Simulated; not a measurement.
# SnH2 (triplet): one geometry, many settings at distance Sn1–H2 = 1.530 Å

What do other methods and options give for SnH2 (triplet) at this geometry, and how long do they take?

Method: the settings change from run to run; program: unnamed code, Gaussian basis.

19 further runs of the same task are left out: 16 that didn't finish, 3 set aside as unsound or not needed.

## Step 1: What is computed

The geometry derives from a PBE0/def2-TZVP stationary point (not a proven minimum). One bond is set to the value named and the two fragments are kept rigid. No spin-orbit coupling is included. Elements past krypton take def2 core potentials.

3 atoms, charge 0, spin multiplicity 3.

Atoms are counted from 1 here; the program's logs count them from 0.

Bond lengths: Sn1–H2 1.530 Å, Sn1–H3 1.715 Å. Angles: H2–Sn1–H3 119.7°.

Geometry (Å):

```
Sn    0.00000   -0.01362   -0.00134
H     0.00000    0.75525   -1.32412
H     0.00000    0.84823    1.48142
```

## Step 2: HF/def2-SVP

The input, in.yaml:

```yaml
crystal:
  periodic: [false, false, false]
  atoms:
    - {symbol: Sn, position_ang: [0.000000, -0.013615, -0.001336]}
    - {symbol: H, position_ang: [0.000000, 0.755247, -1.324118]}
    - {symbol: H, position_ang: [0.000000, 0.848229, 1.481417]}
basis:
  gaussian: {orbitals: def2-SVP}
magnetization: {spin_polarized: true, initial_magnetization: 2}
hamiltonian: {xc: hf}
accuracy: high
scf: {lower_state_search: off}
output: {orbitals: {seedname: orbitals}}
```

Launch:

```
> dft run in.yaml --threads 1 --pin off --events-out ev --progress --plain --max-ram 2393MiB
```

What it wrote:

```text
Functional definition: HF
  name "HF"
  cite "Fock, Z. Phys. 61, 126 (1930) doi:10.1007/BF01340294"
  parent pbe
  exchange = exact_x
  correlation = 0
these checks for a lower state are left out or cut short: stability, starts, cluster_reference, orbital_swaps, neighbouring_geometries, increment
823 factors; integrals over basis functions are off by at most 2.2e-9 eV
mean field evaluation 1: about -5834.5082 eV, gradient 6.0e0 eV
mean field evaluation 2: about -5834.5395 eV, gradient 6.0e0 eV
mean field evaluation 4: about -5835.0838 eV, gradient 7.5e-1 eV
mean field evaluation 8: about -5835.0990 eV, gradient 7.5e-2 eV
mean field evaluation 16: about -5835.0992 eV, gradient 1.0e-8 eV
mean field -5835.09921085 eV, -214.4359408264 hartree, gradient 1.0e-8 eV, S^2 2.005227; 0 other end points of the search recorded, 0 dependent functions left out
reference -5835.09921085 eV, -214.4359408264 hartree; 13, 11 occupied and 23, 25 virtual orbitals, 823 factors
Total energy: -5835.09921085 eV, -214.4359408264 hartree
Checks for a lower state left out: stability, starts, cluster_reference, orbital_swaps, neighbouring_geometries, increment
```

Wall time 0.96 s (1 thread of Intel Xeon Platinum 8259CL at 2.50GHz, shared host).

From the report: ⟨S²⟩ of the determinant 2.005 (pure triplet: 2.00).

## Step 3: MP2 on ROHF/def2-SVP

The input, in.yaml:

```yaml
crystal:
  periodic: [false, false, false]
  atoms:
    - {symbol: Sn, position_ang: [0.000000, -0.013615, -0.001336]}
    - {symbol: H, position_ang: [0.000000, 0.755247, -1.324118]}
    - {symbol: H, position_ang: [0.000000, 0.848229, 1.481417]}
basis:
  gaussian: {orbitals: def2-SVP}
magnetization: {spin_polarized: false, initial_magnetization: 2}
correlation: {method: mp2, electrons: all}
```

The command is unchanged.

What it wrote:

```text
Functional definition: HF
  name "HF"
  cite "Fock, Z. Phys. 61, 126 (1930) doi:10.1007/BF01340294"
  parent pbe
  exchange = exact_x
  correlation = 0
444 factors; integrals over basis functions are off by at most 5.0e-4 eV
mean field evaluation 1: about -5834.4855 eV, gradient 7.1e0 eV
mean field evaluation 2: about -5834.4908 eV, gradient 7.1e0 eV
mean field evaluation 4: about -5835.0338 eV, gradient 8.5e-1 eV
mean field evaluation 8: about -5835.0398 eV, gradient 1.6e-3 eV
mean field -5835.03979867 eV, -214.4337574691 hartree, gradient 5.3e-7 eV, S^2 2.000000; 0 other end points of the search recorded, 0 dependent functions left out
mean field evaluation 16: about -5835.0015 eV, gradient 2.2e0 eV
reference -5835.03979867 eV, -214.4337574691 hartree; 13, 11 occupied and 23, 25 virtual orbitals, 444 factors
second order -2.89416392 eV of doubles, -0.04132061 eV of singles
Total energy: -5837.97528320 eV, -214.5416345360 hartree
```

It took 0.66 s on 1 thread of Intel Xeon Platinum 8259CL at 2.50GHz, shared host.

## Step 4: MP2 on ROHF/def2-SVP

Changes to in.yaml since step 3:

```diff
@@ -9,2 +9,4 @@
 magnetization: {spin_polarized: false, initial_magnetization: 2}
-correlation: {method: mp2, electrons: all}
+correlation: {method: mp2, electrons: outside_noble_gas}
+scf: {lower_state_search: off}
+output: {forces: true}
```

Same command.

What it wrote, cut to the lines that bear on the results:

```text
Functional definition: HF
  name "HF"
  cite "Fock, Z. Phys. 61, 126 (1930) doi:10.1007/BF01340294"
  parent pbe
[...]
444 factors; integrals over basis functions are off by at most 5.0e-4 eV
[...]
mean field -5835.03979867 eV, -214.4337574691 hartree, gradient 5.3e-7 eV, S^2 2.000000; 0 other end points of the search recorded, 0 dependent functions left out
9 core orbitals not correlated: weight in the atoms' cores, before any rotation towards them, 0.997 or more for the frozen orbitals, at most 0.002 for the correlated occupied ones
reference -5835.03979867 eV, -214.4337574691 hartree; 4, 2 occupied and 23, 25 virtual orbitals, 444 factors
second order -1.69133288 eV of doubles, -0.02437931 eV of singles
[...]
Total energy: -5836.75551086 eV, -214.4968087292 hartree
Atom 0 at     0.000000    -0.013615    -0.001336 Å, force     0.000000    -1.839298     3.301512 eV/Å
Atom 1 at     0.000000     0.755247    -1.324118 Å, force    -0.000000     1.878461    -3.253585 eV/Å
Atom 2 at     0.000000     0.848229     1.481417 Å, force     0.000000    -0.039163    -0.047927 eV/Å
Dipole moment:     0.000000    -0.036970    -0.057920 e Å
Checks for a lower state left out: starts, cluster_reference, orbital_swaps, neighbouring_geometries, increment
```

It took 0.9 s on 1 thread of Intel Xeon Platinum 8259CL at 2.50GHz, shared host.

## Step 5: CASCI(4,7)/def2-SVP

Changes to in.yaml since step 4:

```diff
@@ -9,4 +9,2 @@
 magnetization: {spin_polarized: false, initial_magnetization: 2}
-correlation: {method: mp2, electrons: outside_noble_gas}
-scf: {lower_state_search: off}
-output: {forces: true}
+correlation: {active_space: {window: {electrons: 4, orbitals: 7}, fixed_orbitals: true, states: [{multiplicity: 3, weights: [0.5, 0.5, 0.5]}], root: 0}}
```

Same command.

What it wrote:

```text
Functional definition: HF
  name "HF"
  cite "Fock, Z. Phys. 61, 126 (1930) doi:10.1007/BF01340294"
  parent pbe
  exchange = exact_x
  correlation = 0
767 factors; integrals over basis functions are off by at most 1.5e-7 eV
mean field evaluation 1: about -5834.4846 eV, gradient 7.1e0 eV
mean field evaluation 2: about -5834.4905 eV, gradient 7.1e0 eV
mean field evaluation 4: about -5835.0338 eV, gradient 8.6e-1 eV
mean field evaluation 8: about -5835.0399 eV, gradient 2.0e-3 eV
mean field -5835.03985557 eV, -214.4337595600 hartree, gradient 6.4e-7 eV, S^2 2.000000; 0 other end points of the search recorded, 0 dependent functions left out
reference -5835.03985557 eV, -214.4337595600 hartree; 13, 11 occupied and 23, 25 virtual orbitals, 767 factors
state -5835.21651395 eV, -214.4402516359 hartree
state -5830.43568560 eV, -214.2645594345 hartree
state -5829.73604932 eV, -214.2388482755 hartree
Total energy: -5835.21651395 eV, -214.4402516359 hartree
```

Wall time 0.87 s (1 thread of Intel Xeon Platinum 8259CL at 2.50GHz, shared host).

From the report: 180 determinants; active occupations (of the averaged states) 1.98, 1.00, 0.34, 0.34, 0.33, 0.00, 0.00.

## Step 6: BCCD(T) on UHF/def2-SVP

The input, in.yaml:

```yaml
crystal:
  periodic: [false, false, false]
  atoms:
    - {symbol: Sn, position_ang: [0.000000, -0.013615, -0.001336]}
    - {symbol: H, position_ang: [0.000000, 0.755247, -1.324118]}
    - {symbol: H, position_ang: [0.000000, 0.848229, 1.481417]}
basis:
  gaussian: {orbitals: def2-SVP}
magnetization: {spin_polarized: true, initial_magnetization: 2}
correlation: {method: bccd_t, electrons: outside_noble_gas}
output: {forces: true}
```

Launched as before.

What it wrote, cut to the lines that bear on the results:

```text
Functional definition: HF
  name "HF"
  cite "Fock, Z. Phys. 61, 126 (1930) doi:10.1007/BF01340294"
  parent pbe
[...]
444 factors; integrals over basis functions are off by at most 5.0e-4 eV
[...]
mean field -5835.09915403 eV, -214.4359387385 hartree, gradient 7.8e-6 eV, S^2 2.005227; 0 other end points of the search recorded, 0 dependent functions left out
9 core orbitals not correlated: weight in the atoms' cores, before any rotation towards them, 0.997 or more for the frozen orbitals, at most 0.002 for the correlated occupied ones
reference -5835.09915403 eV, -214.4359387385 hartree; 4, 2 occupied and 23, 25 virtual orbitals, 444 factors
second order -1.67858849 eV of doubles, -0.00000000 eV of singles
cycle   1  -2.04619893 eV  change   -3.7e-1 eV  update   4.9e-2
[...]
cycle  11  -2.19497187 eV  change   -9.6e-7 eV  update   1.3e-6
perturbative correction -0.04146788 eV, -0.0015239166 hartree
[...]
Total energy: -5837.33559378 eV, -214.5181263834 hartree
Atom 0 at     0.000000    -0.013615    -0.001336 Å, force     0.000000    -1.984497     3.253689 eV/Å
Atom 1 at     0.000000     0.755247    -1.324118 Å, force     0.000000     1.937058    -3.357713 eV/Å
Atom 2 at     0.000000     0.848229     1.481417 Å, force    -0.000000     0.047439     0.104024 eV/Å
Dipole moment:    -0.000000    -0.029499    -0.054078 e Å
```

It took 2.3 s on 1 thread of Intel Xeon Platinum 8259CL at 2.50GHz, shared host.

From the report: ⟨S²⟩ of the determinant 2.005 (pure triplet: 2.00); correlation -2.2364 eV; largest double amplitude 0.05.

## Step 7: NEVPT2(6,5)/def2-SVP

The input, in.yaml:

```yaml
crystal:
  periodic: [false, false, false]
  atoms:
    - {symbol: Sn, position_ang: [0.000000, -0.013615, -0.001336]}
    - {symbol: H, position_ang: [0.000000, 0.755247, -1.324118]}
    - {symbol: H, position_ang: [0.000000, 0.848229, 1.481417]}
basis:
  gaussian: {orbitals: def2-SVP}
magnetization: {spin_polarized: false, initial_magnetization: 2}
correlation: {method: sc_nevpt2, electrons: outside_noble_gas, active_space: {window: {electrons: 6, orbitals: 5}, states: [{multiplicity: 3, weights: [0.5, 1, 1, 1]}], root: 0}}
scf: {lower_state_search: off}
output: {forces: true}
```

Launched as before.

What it wrote, cut to the lines that bear on the results:

```text
Functional definition: HF
  name "HF"
  cite "Fock, Z. Phys. 61, 126 (1930) doi:10.1007/BF01340294"
  parent pbe
[...]
767 factors; integrals over basis functions are off by at most 1.5e-7 eV
[...]
mean field -5835.03985557 eV, -214.4337595600 hartree, gradient 6.4e-7 eV, S^2 2.000000; 0 other end points of the search recorded, 0 dependent functions left out
reference -5835.03985557 eV, -214.4337595600 hartree; 13, 11 occupied and 23, 25 virtual orbitals, 767 factors
state -5835.13441015 eV, -214.4372343768 hartree
state -5830.75579873 eV, -214.2763233749 hartree
state -5830.41969427 eV, -214.2639717641 hartree
state -5828.81701636 eV, -214.2050744372 hartree
state -5835.13441015 eV, -214.4372343768 hartree; corrected -5836.71001090 eV, -214.4951366364 hartree
state -5830.75579873 eV, -214.2763233749 hartree; corrected -5832.42672828 eV, -214.3377289035 hartree
state -5830.41969427 eV, -214.2639717641 hartree; corrected -5832.12226919 eV, -214.3265402385 hartree
state -5828.81701636 eV, -214.2050744372 hartree; corrected -5830.62562777 eV, -214.2715396806 hartree
[...]
Total energy: -5836.71001090 eV, -214.4951366364 hartree
Atom 0 at     0.000000    -0.013615    -0.001336 Å, force    -0.000000    -1.844809     3.186553 eV/Å
Atom 1 at     0.000000     0.755247    -1.324118 Å, force    -0.000000     1.842148    -3.371583 eV/Å
Atom 2 at     0.000000     0.848229     1.481417 Å, force     0.000000     0.002661     0.185029 eV/Å
Dipole moment:    -0.000000    -0.036605    -0.055866 e Å
Checks for a lower state left out: stability, starts, cluster_reference, orbital_swaps, neighbouring_geometries, increment
```

Run time: 2.4 s. Hardware: 1 thread of Intel Xeon Platinum 8259CL at 2.50GHz, shared host.

From the report: 48 determinants; active occupations (of the averaged states) 1.98, 1.67, 1.02, 0.74, 0.59.

## Step 8: CASCI(2,3)/def2-mTZVP

The input, in.yaml:

```yaml
crystal:
  periodic: [false, false, false]
  atoms:
    - {symbol: Sn, position_ang: [0.000000, -0.013615, -0.001336]}
    - {symbol: H, position_ang: [0.000000, 0.755247, -1.324118]}
    - {symbol: H, position_ang: [0.000000, 0.848229, 1.481417]}
basis:
  gaussian: {orbitals: def2-mTZVP}
magnetization: {spin_polarized: false, initial_magnetization: 2}
correlation: {active_space: {window: {electrons: 2, orbitals: 3}, fixed_orbitals: true}}
```

Launched as before.

What it wrote:

```text
Functional definition: HF
  name "HF"
  cite "Fock, Z. Phys. 61, 126 (1930) doi:10.1007/BF01340294"
  parent pbe
  exchange = exact_x
  correlation = 0
504 factors; integrals over basis functions are off by at most 2.2e-4 eV
mean field evaluation 1: about -5834.3704 eV, gradient 7.4e0 eV
mean field evaluation 2: about -5834.4056 eV, gradient 7.4e0 eV
mean field evaluation 4: about -5835.0398 eV, gradient 1.3e0 eV
mean field evaluation 8: about -5835.0530 eV, gradient 4.2e-3 eV
mean field -5835.05301548 eV, -214.4342431780 hartree, gradient 3.4e-6 eV, S^2 2.000000; 0 other end points of the search recorded, 0 dependent functions left out
reference -5835.05301548 eV, -214.4342431780 hartree; 13, 11 occupied and 29, 31 virtual orbitals, 504 factors
state -5835.05301548 eV, -214.4342431780 hartree
Total energy: -5835.05301548 eV, -214.4342431780 hartree
```

Wall time 0.75 s (1 thread of Intel Xeon Platinum 8259CL at 2.50GHz, shared host).

From the report: 4 determinants; active occupations 1.00, 1.00, 0.00. With so small a space the active step adds no correlation: the energy is the mean field's.

## Step 9: CISD/def2-SVP

The input, in.yaml:

```yaml
crystal:
  periodic: [false, false, false]
  atoms:
    - {symbol: Sn, position_ang: [0.000000, -0.013615, -0.001336]}
    - {symbol: H, position_ang: [0.000000, 0.755247, -1.324118]}
    - {symbol: H, position_ang: [0.000000, 0.848229, 1.481417]}
basis:
  gaussian: {orbitals: def2-SVP, point_charges: [{charge: -0.50, position_ang: [3.196, 0.805, 0.965]}]}
magnetization: {spin_polarized: false, initial_magnetization: 2}
correlation: {active_space: {ras: {orbitals: [2, 2, 23], electrons: 6, max_holes: 2, max_particles: 2}, fixed_orbitals: true}}
accuracy: high
scf: {lower_state_search: light}
output: {forces: true}
```

The command is unchanged.

What it wrote, cut to the lines that bear on the results:

```text
Functional definition: HF
  name "HF"
  cite "Fock, Z. Phys. 61, 126 (1930) doi:10.1007/BF01340294"
  parent pbe
[...]
823 factors; integrals over basis functions are off by at most 2.6e-9 eV
[...]
mean field -5835.06989357 eV, -214.4348634364 hartree, gradient 2.3e-8 eV, S^2 2.000000; 0 other end points of the search recorded, 0 dependent functions left out
reference -5835.06989357 eV, -214.4348634364 hartree; 13, 11 occupied and 23, 25 virtual orbitals, 823 factors
state -5837.25487254 eV, -214.5151599322 hartree
[...]
Total energy: -5837.25487254 eV, -214.5151599322 hartree
Atom 0 at     0.000000    -0.013615    -0.001336 Å, force     0.000173    -1.896306     3.396796 eV/Å
Atom 1 at     0.000000     0.755247    -1.324118 Å, force     0.047217     1.932914    -3.391435 eV/Å
Atom 2 at     0.000000     0.848229     1.481417 Å, force     0.022796    -0.036137     0.024826 eV/Å
Dipole moment:     0.194008    -0.006735    -0.005149 e Å
```

It took 2.5 s on 1 thread of Intel Xeon Platinum 8259CL at 2.50GHz, shared host.

From the report: 21,383 determinants.

## Step 10: MP2 on UHF/def2-SVP

The input, in.yaml:

```yaml
crystal:
  periodic: [false, false, false]
  atoms:
    - {symbol: Sn, position_ang: [0.000000, -0.013615, -0.001336]}
    - {symbol: H, position_ang: [0.000000, 0.755247, -1.324118]}
    - {symbol: H, position_ang: [0.000000, 0.848229, 1.481417]}
basis:
  gaussian: {orbitals: def2-SVP}
magnetization: {spin_polarized: true, initial_magnetization: 2}
correlation: {method: mp2, electrons: all}
```

The command is unchanged.

What it wrote:

```text
Functional definition: HF
  name "HF"
  cite "Fock, Z. Phys. 61, 126 (1930) doi:10.1007/BF01340294"
  parent pbe
  exchange = exact_x
  correlation = 0
444 factors; integrals over basis functions are off by at most 5.0e-4 eV
mean field evaluation 1: about -5834.5345 eV, gradient 6.0e0 eV
mean field evaluation 2: about -5834.5408 eV, gradient 6.0e0 eV
mean field evaluation 4: about -5835.0843 eV, gradient 7.5e-1 eV
mean field evaluation 8: about -5835.0992 eV, gradient 2.8e-3 eV
mean field -5835.09915403 eV, -214.4359387385 hartree, gradient 7.8e-6 eV, S^2 2.005227; 0 other end points of the search recorded, 0 dependent functions left out
reference -5835.09915403 eV, -214.4359387385 hartree; 13, 11 occupied and 23, 25 virtual orbitals, 444 factors
second order -2.87937240 eV of doubles, -0.00000000 eV of singles
Total energy: -5837.97852644 eV, -214.5417537226 hartree
```

It took 0.54 s on 1 thread of Intel Xeon Platinum 8259CL at 2.50GHz, shared host.

From the report: ⟨S²⟩ of the determinant 2.005 (pure triplet: 2.00).

## Step 11: All runs side by side

Where basis and cores are those of an earlier FCI/def2-SVP run (-5837.3283 eV), and the state is the same kind, the miss against it is given.

```csv
level,correlated,functions,energy (eV),from FCI (meV),time
HF/def2-SVP,,36,-5835.0992,2229.1,0.96 s
MP2 on ROHF/def2-SVP,all,36,-5837.9753,,0.66 s
MP2 on ROHF/def2-SVP,outside noble gas,36,-5836.7555,572.8,0.9 s
"CASCI(4,7)/def2-SVP (lowest root of an average)",,36,-5835.2165,,0.87 s
BCCD(T) on UHF/def2-SVP,outside noble gas,36,-5837.3356,-7.3,2.3 s
"NEVPT2(6,5)/def2-SVP (lowest root of an average)",outside noble gas,36,-5836.7100,,2.4 s
"CASCI(2,3)/def2-mTZVP",,42,-5835.0530,,0.75 s
CISD/def2-SVP (beside a point charge),outside noble gas,36,-5837.2549,,2.5 s
MP2 on UHF/def2-SVP,all,36,-5837.9785,,0.54 s
```

## Step 12: Results

```
quantity                                         value
    runs                                             9
quickest                   MP2 on UHF/def2-SVP, 0.54 s
 slowest  CISD/def2-SVP (beside a point charge), 2.5 s
```

Total energies in different bases, with other cores or another treatment of relativity can't be set against each other. CISD/def2-SVP (beside a point charge) took 5 times as long as MP2 on UHF/def2-SVP; the jobs differ in more than the method. Among the correlated runs with a miss given, it spans -7 to +573 meV. Hartree-Fock, CASSCF and CASCI lack dynamic correlation by design.
